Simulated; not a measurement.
# Rh: a two-dimensional strain map, part 2 of 2

Aim: for Rh, map the energy over biaxial and axial strain.

DFT PBE, scalar-relativistic, plane waves, PAW. Earlier steps stand in the parts before.

### Step 17. Point p = 0.000, q = -0.015

The input, input.yaml:

```yaml
crystal:
  lattice:
    - [0.0, 1.90155, 1.87302675]
    - [1.90155, 0.0, 1.87302675]
    - [1.90155, 1.90155, 0.0]
  atoms:
    - { symbol: Rh, position: [0.0, 0.0, 0.0] }
basis:
  ecutwfc: 420
kpoints:
  mp_grid: { grid: [22, 22, 22] }
hamiltonian:
  xc: pbe
scf:
  occupations: { method: gaussian, width: 0.15 }
output:
  forces: true
  stress: true
  eigenvalues: true
```

The run is started by

```console
> dft run input.yaml --threads 1 --pin off --max-ram 2560MiB --backend cpu --events-out ev --progress --plain --runs-dir out
```

The program printed (excerpt; [...] marks lines left out):

```text
[...]
SCF converged after 6 iterations
Free energy (F): -6402.879492 eV
[...]
E sigma→0 (E₀):  -6402.872140 eV
Entropy (-TS):   -0.014705 eV (-14.705 meV/atom)
Fermi energy:    22.820893 eV
[...]
--- Forces (eV/Å), atoms counted from 1 ---
  atom   1  Rh     0.00000000     0.00000000     0.00000000
[...]
--- Stress (GPa, compression-positive) ---
        9.084753       0.000000       0.000000
        0.000000       9.084753       0.000000
        0.000000       0.000000      12.904542
  P = ⅓ Tr σ = 10.3580 GPa (103.580 kbar)
--- Band table (eV; the first three rows and the last of 834) ---
  k-point 0: bands = ["-56.1012", "-23.5526", "-23.5526", "-23.5439", "14.7511", "19.6185", "19.6185", "19.7822", "21.7067", "21.9061", "38.6142", "43.8666", "43.8666"]
[...]
```

Wall time 20 s (1 thread of Intel Xeon at 2.50GHz (Skylake/Cascade Lake), shared host); peak memory 0.44 GiB.

### Step 18. p = 0.000, q = 0.015

input.yaml: that of step 17 with these lines changed.

```diff
@@ -2,4 +2,4 @@
   lattice:
-    - [0.0, 1.90155, 1.87302675]
-    - [1.90155, 0.0, 1.87302675]
+    - [0.0, 1.90155, 1.93007325]
+    - [1.90155, 0.0, 1.93007325]
     - [1.90155, 1.90155, 0.0]
@@ -19 +19,5 @@
   eigenvalues: true
+  write_density: true
+  write_potential: true
+  elf: true
+  volumetric_format: npy
```

The run is started by

```console
> dft run input.yaml --threads 1 --pin off --max-ram 2560MiB --backend cpu --events-out ev --progress --plain --runs-dir out
```

The program printed (excerpt; [...] marks lines left out):

```text
Warning: RAYON_NUM_THREADS=1 ignored (pool sized by the plan → 1); use --threads N
[...]
[... 3 set-up lines as earlier in the session ...]
[...]
Crystal: 1 atoms, lattice volume = 13.958 Å³
Basis set: ecut = 420 eV, 283 PW (Γ), exchange–correlation on 40×40×36 points (8 copies of the dense FFT grid, shifted against one another)
[...]
--- Forces (eV/Å), atoms counted from 1 ---
  atom   1  Rh     0.00000000     0.00000000    -0.00000000
[...]
--- Stress (GPa, compression-positive) ---
        2.929986       0.000000       0.000000
        0.000000       2.929986       0.000000
        0.000000       0.000000      -0.611648
  P = ⅓ Tr σ = 1.7494 GPa (17.494 kbar)
--- Band table (eV; the first three rows and the last of 834) ---
  k-point 0: bands = ["-56.8722", "-24.3647", "-24.3566", "-24.3566", "14.1090", "18.8480", "19.0069", "19.0069", "20.8924", "21.0841", "37.7821", "42.7428", "43.1805"]
[...]
```

Run time: 28 s. Hardware: 1 thread of Intel Xeon at 2.50GHz (Skylake/Cascade Lake), shared host; peak memory 0.45 GiB.

The maps below are laid out on this run's own conventional cell (a, b, c = 2.689, 2.689, 3.860 Å).

Density in a lattice plane of the grid's cell (edges 2.69 and 3.86 Å, at 0.000 of the third edge), which holds Rh.

Ten even steps from '0' (0.16 e/Å³) to '9' (15.12 e/Å³):
```
8864200000002468
6542100000001245
3321000000000123
1100000000000001
0000000000000000
0000000000000000
0000000000000000
0000000000000000
0000000000000000
0000000000000000
0000000000000000
0000000000000000
0000000000000000
0000000000000000
0000000000000000
1100000000000001
3321000000000123
6542100000001245
8864200000002468
9964210000012469
```
Columns run along the first of these edges and rows up along the second, over one cell in 16 and 20 even steps from the bottom left corner. Atoms in the plane (fractional): Rh at (0.00, 0.00).

ELF in the same plane.

Values, 12 rows by 8 columns:
```
0.77 0.72 0.49 0.24 0.27 0.24 0.49 0.72
0.64 0.54 0.30 0.22 0.27 0.22 0.30 0.54
0.31 0.26 0.22 0.26 0.28 0.26 0.22 0.26
0.20 0.21 0.25 0.27 0.27 0.27 0.25 0.21
0.19 0.20 0.23 0.26 0.26 0.26 0.23 0.20
0.18 0.19 0.22 0.25 0.27 0.25 0.22 0.19
0.19 0.20 0.23 0.26 0.26 0.26 0.23 0.20
0.20 0.21 0.25 0.27 0.27 0.27 0.25 0.21
0.31 0.26 0.22 0.26 0.28 0.26 0.22 0.26
0.64 0.54 0.30 0.22 0.27 0.22 0.30 0.54
0.77 0.72 0.49 0.24 0.27 0.24 0.49 0.72
0.77 0.76 0.58 0.28 0.27 0.28 0.58 0.76
```
Columns run along the first of these edges and rows up along the second, over one cell in 8 and 12 even steps from the bottom left corner. Atoms in the plane (fractional): Rh at (0.00, 0.00).

Both are smooth fields of the valence electrons: close to the nuclei they are not physical.

### Step 19. Point p = 0.015, q = -0.030

The input, input.yaml:

```yaml
crystal:
  lattice:
    - [0.0, 1.93007325, 1.8445035]
    - [1.93007325, 0.0, 1.8445035]
    - [1.93007325, 1.93007325, 0.0]
  atoms:
    - { symbol: Rh, position: [0.0, 0.0, 0.0] }
basis:
  ecutwfc: 420
kpoints:
  mp_grid: { grid: [22, 22, 22] }
hamiltonian:
  xc: pbe
scf:
  occupations: { method: gaussian, width: 0.15 }
output:
  forces: true
  stress: true
  eigenvalues: true
```

The run is started by

```console
> dft run input.yaml --threads 1 --pin off --max-ram 2560MiB --backend cpu --events-out ev --progress --plain --runs-dir out
```

The program printed (excerpt; [...] marks lines left out):

```text
[...]
SCF converged after 6 iterations
Free energy (F): -6402.877121 eV
[...]
E sigma→0 (E₀):  -6402.869598 eV
Entropy (-TS):   -0.015046 eV (-15.046 meV/atom)
Fermi energy:    22.399482 eV
[...]
--- Forces (eV/Å), atoms counted from 1 ---
  atom   1  Rh     0.00000000     0.00000000    -0.00000000
[...]
--- Stress (GPa, compression-positive) ---
        2.788591       0.000000       0.000000
        0.000000       2.788591       0.000000
        0.000000       0.000000      13.393162
  P = ⅓ Tr σ = 6.3234 GPa (63.234 kbar)
--- Band table (eV; the first three rows and the last of 834) ---
  k-point 0: bands = ["-56.4713", "-23.9470", "-23.9470", "-23.9215", "14.4400", "19.1799", "19.1799", "19.6490", "21.1139", "21.6844", "38.2442", "43.0875", "43.0875"]
[...]
```

Wall time 21 s (1 thread of Intel Xeon at 2.50GHz (Skylake/Cascade Lake), shared host); peak memory 0.44 GiB.

### Step 20. At p = 0.015, q = 0.000

input.yaml: that of step 19 with these lines changed.

```diff
@@ -2,4 +2,4 @@
   lattice:
-    - [0.0, 1.93007325, 1.8445035]
-    - [1.93007325, 0.0, 1.8445035]
+    - [0.0, 1.93007325, 1.90155]
+    - [1.93007325, 0.0, 1.90155]
     - [1.93007325, 1.93007325, 0.0]
```

The run is started by

```console
> dft run input.yaml --threads 1 --pin off --max-ram 2560MiB --backend cpu --events-out ev --progress --plain --runs-dir out
```

The program printed (excerpt; [...] marks lines left out):

```text
[...]
SCF converged after 6 iterations
Free energy (F): -6402.894550 eV
[...]
E sigma→0 (E₀):  -6402.886631 eV
Entropy (-TS):   -0.015838 eV (-15.838 meV/atom)
Fermi energy:    21.538867 eV
[...]
--- Forces (eV/Å), atoms counted from 1 ---
  atom   1  Rh     0.00000000     0.00000000    -0.00000000
[...]
--- Stress (GPa, compression-positive) ---
       -3.159983       0.000000       0.000000
        0.000000      -3.159983       0.000000
        0.000000       0.000000       0.145267
  P = ⅓ Tr σ = -2.0582 GPa (-20.582 kbar)
--- Band table (eV; the first three rows and the last of 834) ---
  k-point 0: bands = ["-57.2466", "-24.7543", "-24.7543", "-24.7463", "13.7991", "18.5538", "18.5538", "18.7057", "20.4995", "20.6828", "37.3754", "42.4045", "42.4045"]
[...]
```

Run time: 20 s. Hardware: 1 thread of Intel Xeon at 2.50GHz (Skylake/Cascade Lake), shared host; peak memory 0.44 GiB.

### Step 21. At p = 0.015, q = 0.030

input.yaml: that of step 20 with these lines changed.

```diff
@@ -2,4 +2,4 @@
   lattice:
-    - [0.0, 1.93007325, 1.90155]
-    - [1.93007325, 0.0, 1.90155]
+    - [0.0, 1.93007325, 1.9585965]
+    - [1.93007325, 0.0, 1.9585965]
     - [1.93007325, 1.93007325, 0.0]
```

The run is started by

```console
> dft run input.yaml --threads 1 --pin off --max-ram 2560MiB --backend cpu --events-out ev --progress --plain --runs-dir out
```

The program printed (excerpt; [...] marks lines left out):

```text
[...]
SCF converged after 6 iterations
Free energy (F): -6402.879912 eV
[...]
E sigma→0 (E₀):  -6402.871585 eV
Entropy (-TS):   -0.016653 eV (-16.653 meV/atom)
Fermi energy:    20.726277 eV
[...]
--- Forces (eV/Å), atoms counted from 1 ---
  atom   1  Rh     0.00000000     0.00000000     0.00000000
[...]
--- Stress (GPa, compression-positive) ---
       -7.760923       0.000000       0.000000
        0.000000      -7.760923       0.000000
        0.000000       0.000000     -10.814728
  P = ⅓ Tr σ = -8.7789 GPa (-87.789 kbar)
--- Band table (eV; the first three rows and the last of 834) ---
  k-point 0: bands = ["-57.9742", "-25.5170", "-25.5097", "-25.5097", "13.2005", "17.8263", "17.9737", "17.9737", "19.7320", "19.9081", "36.5794", "41.3324", "41.7350"]
[...]
```

Run time: 19 s. Hardware: 1 thread of Intel Xeon at 2.50GHz (Skylake/Cascade Lake), shared host; peak memory 0.45 GiB.

### Step 22. Point p = 0.030, q = -0.015

input.yaml: that of step 21 with these lines changed.

```diff
@@ -2,5 +2,5 @@
   lattice:
-    - [0.0, 1.93007325, 1.9585965]
-    - [1.93007325, 0.0, 1.9585965]
-    - [1.93007325, 1.93007325, 0.0]
+    - [0.0, 1.9585965, 1.87302675]
+    - [1.9585965, 0.0, 1.87302675]
+    - [1.9585965, 1.9585965, 0.0]
   atoms:
```

The run is started by

```console
> dft run input.yaml --threads 1 --pin off --max-ram 2560MiB --backend cpu --events-out ev --progress --plain --runs-dir out
```

The program printed (excerpt; [...] marks lines left out):

```text
[...]
SCF converged after 6 iterations
Free energy (F): -6402.878696 eV
[...]
E sigma→0 (E₀):  -6402.870565 eV
Entropy (-TS):   -0.016261 eV (-16.261 meV/atom)
Fermi energy:    21.142165 eV
[...]
--- Forces (eV/Å), atoms counted from 1 ---
  atom   1  Rh    -0.00000000     0.00000000     0.00000000
[...]
--- Stress (GPa, compression-positive) ---
       -8.252444       0.000000      -0.000000
        0.000000      -8.252444      -0.000000
       -0.000000      -0.000000       0.941452
  P = ⅓ Tr σ = -5.1878 GPa (-51.878 kbar)
--- Band table (eV; the first three rows and the last of 834) ---
  k-point 0: bands = ["-57.5960", "-25.1248", "-25.1248", "-25.1013", "13.5089", "18.1404", "18.1404", "18.5756", "19.9453", "20.4701", "37.0207", "41.6687", "41.6687"]
[...]
```

Run time: 19 s. Hardware: 1 thread of Intel Xeon at 2.50GHz (Skylake/Cascade Lake), shared host; peak memory 0.44 GiB.

### Step 23. Point p = 0.030, q = 0.015

input.yaml: that of step 22 with these lines changed.

```diff
@@ -2,4 +2,4 @@
   lattice:
-    - [0.0, 1.9585965, 1.87302675]
-    - [1.9585965, 0.0, 1.87302675]
+    - [0.0, 1.9585965, 1.93007325]
+    - [1.9585965, 0.0, 1.93007325]
     - [1.9585965, 1.9585965, 0.0]
@@ -19 +19,5 @@
   eigenvalues: true
+  write_density: true
+  write_potential: true
+  elf: true
+  volumetric_format: npy
```

The run is started by

```console
> dft run input.yaml --threads 1 --pin off --max-ram 2560MiB --backend cpu --events-out ev --progress --plain --runs-dir out
```

The program printed (excerpt; [...] marks lines left out):

```text
[...]
SCF converged after 6 iterations
Free energy (F): -6402.866095 eV
[...]
E sigma→0 (E₀):  -6402.857552 eV
Entropy (-TS):   -0.017086 eV (-17.086 meV/atom)
Fermi energy:    20.331956 eV
[...]
--- Forces (eV/Å), atoms counted from 1 ---
  atom   1  Rh     0.00000000     0.00000000     0.00000000
[...]
--- Stress (GPa, compression-positive) ---
      -12.683127       0.000000       0.000000
        0.000000     -12.683127       0.000000
        0.000000       0.000000      -9.827695
  P = ⅓ Tr σ = -11.7313 GPa (-117.313 kbar)
--- Band table (eV; the first three rows and the last of 834) ---
  k-point 0: bands = ["-58.3275", "-25.8831", "-25.8831", "-25.8759", "12.9113", "17.5472", "17.5472", "17.6881", "19.3613", "19.5300", "36.1903", "41.0024", "41.0024"]
[...]
```

It took 26 s on 1 thread of Intel Xeon at 2.50GHz (Skylake/Cascade Lake), shared host; peak memory 0.45 GiB.

Axes a, b and c in the maps are those of this run's conventional cell (a, b, c = 2.770, 2.770, 3.860 Å).

Density in a lattice plane of the grid's cell (edges 2.77 and 3.86 Å, at 0.000 of the third edge), which holds Rh.

Ten even steps from ' ' (0.14 e/Å³) to '@' (15.12 e/Å³):
```
%%%%**==::..              ..::==**%%
**++==--..                  ..--==++
----::..                      ..::--
....                              ..
                                    
                                    
                                    
                                    
                                    
                                    
                                    
                                    
                                    
                                    
                                    
....                              ..
----::..                      ..::--
**++==--..                  ..--==++
%%%%**==::..              ..::==**%%
@@@@##++--..              ..--++##@@
```
Columns run along the first of these edges and rows up along the second, over one cell in 18 and 20 even steps from the bottom left corner. Atoms in the plane (fractional): Rh at (0.00, 0.00).

ELF in the same plane.

Ten even steps from ' ' (0.17) to '@' (0.77):
```
@@@@@@%%##==::..........::==##%%@@@@
@@@@%%##++--..  ......  ..--++##%%@@
%%%%##++--..    ......    ..--++##%%
**++==::..      ......      ..::==++
::::....    ..............    ....::
          ..................        
        ......................      
          ..................        
            ..............          
            ..............          
            ..............          
          ..................        
        ......................      
          ..................        
::::....    ..............    ....::
**++==::..      ......      ..::==++
%%%%##++--..    ......    ..--++##%%
@@@@%%##++--..  ......  ..--++##%%@@
@@@@@@%%##==::..........::==##%%@@@@
@@@@@@@@##++::..........::++##@@@@@@
```
Columns run along the first of these edges and rows up along the second, over one cell in 18 and 20 even steps from the bottom left corner. Atoms in the plane (fractional): Rh at (0.00, 0.00).

Both are smooth fields of the valence electrons: close to the nuclei they are not physical.

### Step 24. Point p = -0.015, q = -0.015

The input, input.yaml:

```yaml
crystal:
  lattice:
    - [0.0, 1.87302675, 1.87302675]
    - [1.87302675, 0.0, 1.87302675]
    - [1.87302675, 1.87302675, 0.0]
  atoms:
    - { symbol: Rh, position: [0.0, 0.0, 0.0] }
basis:
  ecutwfc: 420
kpoints:
  mp_grid: { grid: [22, 22, 22] }
hamiltonian:
  xc: pbe
scf:
  occupations: { method: gaussian, width: 0.15 }
output:
  forces: true
  stress: true
  eigenvalues: true
```

The run is started by

```console
> dft run input.yaml --threads 1 --pin off --max-ram 2560MiB --backend cpu --events-out ev --progress --plain --runs-dir out
```

The program printed (excerpt; [...] marks lines left out):

```text
Warning: RAYON_NUM_THREADS=1 ignored (pool sized by the plan → 1); use --threads N
[...]
[... 3 set-up lines as earlier in the session ...]
[...]
Crystal: 1 atoms, lattice volume = 13.142 Å³
Basis set: ecut = 420 eV, 259 PW (Γ), exchange–correlation on 36×36×36 points (8 copies of the dense FFT grid, shifted against one another)
[...]
--- Forces (eV/Å), atoms counted from 1 ---
  atom   1  Rh    -0.00000000     0.00000000     0.00000000
[...]
--- Stress (GPa, compression-positive) ---
       20.379199       0.000000       0.000000
        0.000000      20.379199      -0.000000
        0.000000       0.000000      20.379199
  P = ⅓ Tr σ = 20.3792 GPa (203.792 kbar)
--- Band table (eV; the first three rows and the last of 328) ---
  k-point 0: bands = ["-55.3026", "-22.7081", "-22.7081", "-22.7081", "15.4224", "20.4162", "20.4162", "20.4162", "22.6569", "22.6569", "39.4651", "45.0412", "45.0412"]
[...]
```

It took 7.8 s on 1 thread of Intel Xeon at 2.50GHz (Skylake/Cascade Lake), shared host; peak memory 0.35 GiB.

### Step 25. At p = -0.015, q = 0.015

input.yaml: that of step 24 with these lines changed.

```diff
@@ -2,4 +2,4 @@
   lattice:
-    - [0.0, 1.87302675, 1.87302675]
-    - [1.87302675, 0.0, 1.87302675]
+    - [0.0, 1.87302675, 1.93007325]
+    - [1.87302675, 0.0, 1.93007325]
     - [1.87302675, 1.87302675, 0.0]
```

The run is started by

```console
> dft run input.yaml --threads 1 --pin off --max-ram 2560MiB --backend cpu --events-out ev --progress --plain --runs-dir out
```

The program printed (excerpt; [...] marks lines left out):

```text
[...]
SCF converged after 6 iterations
Free energy (F): -6402.874317 eV
[...]
E sigma→0 (E₀):  -6402.866983 eV
Entropy (-TS):   -0.014668 eV (-14.668 meV/atom)
Fermi energy:    22.827049 eV
[...]
--- Forces (eV/Å), atoms counted from 1 ---
  atom   1  Rh     0.00000000     0.00000000    -0.00000000
[...]
--- Stress (GPa, compression-positive) ---
       13.166551       0.000000       0.000000
        0.000000      13.166551       0.000000
        0.000000       0.000000       5.289419
  P = ⅓ Tr σ = 10.5408 GPa (105.408 kbar)
--- Band table (eV; the first three rows and the last of 834) ---
  k-point 0: bands = ["-56.0941", "-23.5536", "-23.5363", "-23.5363", "14.7563", "19.4578", "19.7950", "19.7950", "21.6048", "22.0136", "38.6321", "43.4291", "44.3443"]
[...]
```

Run time: 18 s. Hardware: 1 thread of Intel Xeon at 2.50GHz (Skylake/Cascade Lake), shared host; peak memory 0.44 GiB.

### Step 26. At p = 0.015, q = -0.015

input.yaml: that of step 25 with these lines changed.

```diff
@@ -2,5 +2,5 @@
   lattice:
-    - [0.0, 1.87302675, 1.93007325]
-    - [1.87302675, 0.0, 1.93007325]
-    - [1.87302675, 1.87302675, 0.0]
+    - [0.0, 1.93007325, 1.87302675]
+    - [1.93007325, 0.0, 1.87302675]
+    - [1.93007325, 1.93007325, 0.0]
   atoms:
```

The run is started by

```console
> dft run input.yaml --threads 1 --pin off --max-ram 2560MiB --backend cpu --events-out ev --progress --plain --runs-dir out
```

The program printed (excerpt; [...] marks lines left out):

```text
[...]
SCF converged after 6 iterations
Free energy (F): -6402.890226 eV
[...]
E sigma→0 (E₀):  -6402.882508 eV
Entropy (-TS):   -0.015436 eV (-15.436 meV/atom)
Fermi energy:    21.963077 eV
[...]
--- Forces (eV/Å), atoms counted from 1 ---
  atom   1  Rh     0.00000000    -0.00000000     0.00000000
[...]
--- Stress (GPa, compression-positive) ---
       -0.375531       0.000000       0.000000
        0.000000      -0.375531       0.000000
        0.000000       0.000000       6.471354
  P = ⅓ Tr σ = 1.9068 GPa (19.068 kbar)
--- Band table (eV; the first three rows and the last of 834) ---
  k-point 0: bands = ["-56.8652", "-24.3574", "-24.3574", "-24.3409", "14.1140", "18.8607", "18.8607", "19.1689", "20.8037", "21.1773", "37.8001", "42.7441", "42.7441"]
[...]
```

It took 18 s on 1 thread of Intel Xeon at 2.50GHz (Skylake/Cascade Lake), shared host; peak memory 0.44 GiB.

### Step 27. Point p = 0.015, q = 0.015

input.yaml: that of step 26 with these lines changed.

```diff
@@ -2,4 +2,4 @@
   lattice:
-    - [0.0, 1.93007325, 1.87302675]
-    - [1.93007325, 0.0, 1.87302675]
+    - [0.0, 1.93007325, 1.93007325]
+    - [1.93007325, 0.0, 1.93007325]
     - [1.93007325, 1.93007325, 0.0]
```

The run is started by

```console
> dft run input.yaml --threads 1 --pin off --max-ram 2560MiB --backend cpu --events-out ev --progress --plain --runs-dir out
```

The program printed (excerpt; [...] marks lines left out):

```text
[...]
SCF converged after 6 iterations
Free energy (F): -6402.890866 eV
[...]
E sigma→0 (E₀):  -6402.882744 eV
Entropy (-TS):   -0.016244 eV (-16.244 meV/atom)
Fermi energy:    21.126673 eV
[...]
--- Forces (eV/Å), atoms counted from 1 ---
  atom   1  Rh    -0.00000000     0.00000000     0.00000000
[...]
--- Stress (GPa, compression-positive) ---
       -5.608691      -0.000000      -0.000000
       -0.000000      -5.608691       0.000000
        0.000000       0.000000      -5.608691
  P = ⅓ Tr σ = -5.6087 GPa (-56.087 kbar)
--- Band table (eV; the first three rows and the last of 328) ---
  k-point 0: bands = ["-57.6161", "-25.1382", "-25.1382", "-25.1382", "13.4948", "18.2584", "18.2584", "18.2584", "20.2009", "20.2009", "36.9688", "42.0683", "42.0683"]
[...]
```

Wall time 7.7 s (1 thread of Intel Xeon at 2.50GHz (Skylake/Cascade Lake), shared host); peak memory 0.36 GiB.

### Step 28. All points together

Energy above the undisturbed cell in meV/atom; points alike by symmetry are filled in, and a dash was not computed:

```csv
p \ q,-0.030,-0.015,0.000,0.015,0.030
-0.030,156.2,115.3,85.5,65.9,55.5
-0.015,79.4,48.6,28.2,17.2,14.7
0.000,33.5,12.0,0.0,-3.3,1.3
0.015,14.4,1.3,-3.1,0.6,11.6
0.030,18.2,12.8,15.4,25.4,42.0
```

Pressure in GPa:

```
 p \ q  -0.030  -0.015  0.000  0.015  0.030
-0.030    38.7    32.2   26.3   21.0   16.2
-0.015    26.1    20.4   15.2   10.5    6.3
 0.000    15.4    10.4    5.8    1.7   -1.9
 0.015     6.3     1.9   -2.1   -5.6   -8.8
 0.030    -1.3    -5.2   -8.6  -11.7  -14.5
```

### Step 29. Summary of results

The summary covers parts 1 to 2.

| quantity | value |
| --- | --- |
| highest point | 156.2 meV/atom at (p, q) = (-0.030, -0.030) |
| lowest point away from the origin | -3.3 meV/atom at (0.000, 0.015) |

In words: Of the points run, the lowest is (0.000, 0.015), 3.3 meV/atom below the undisturbed cell, which was taken as given and not relaxed at this level. At |p| = |q| = 0.030, points where p and q have the same sign cost 99.1 meV/atom on average, those of opposite sign 36.9: stretching in the plane is cheaper with a contraction along z.
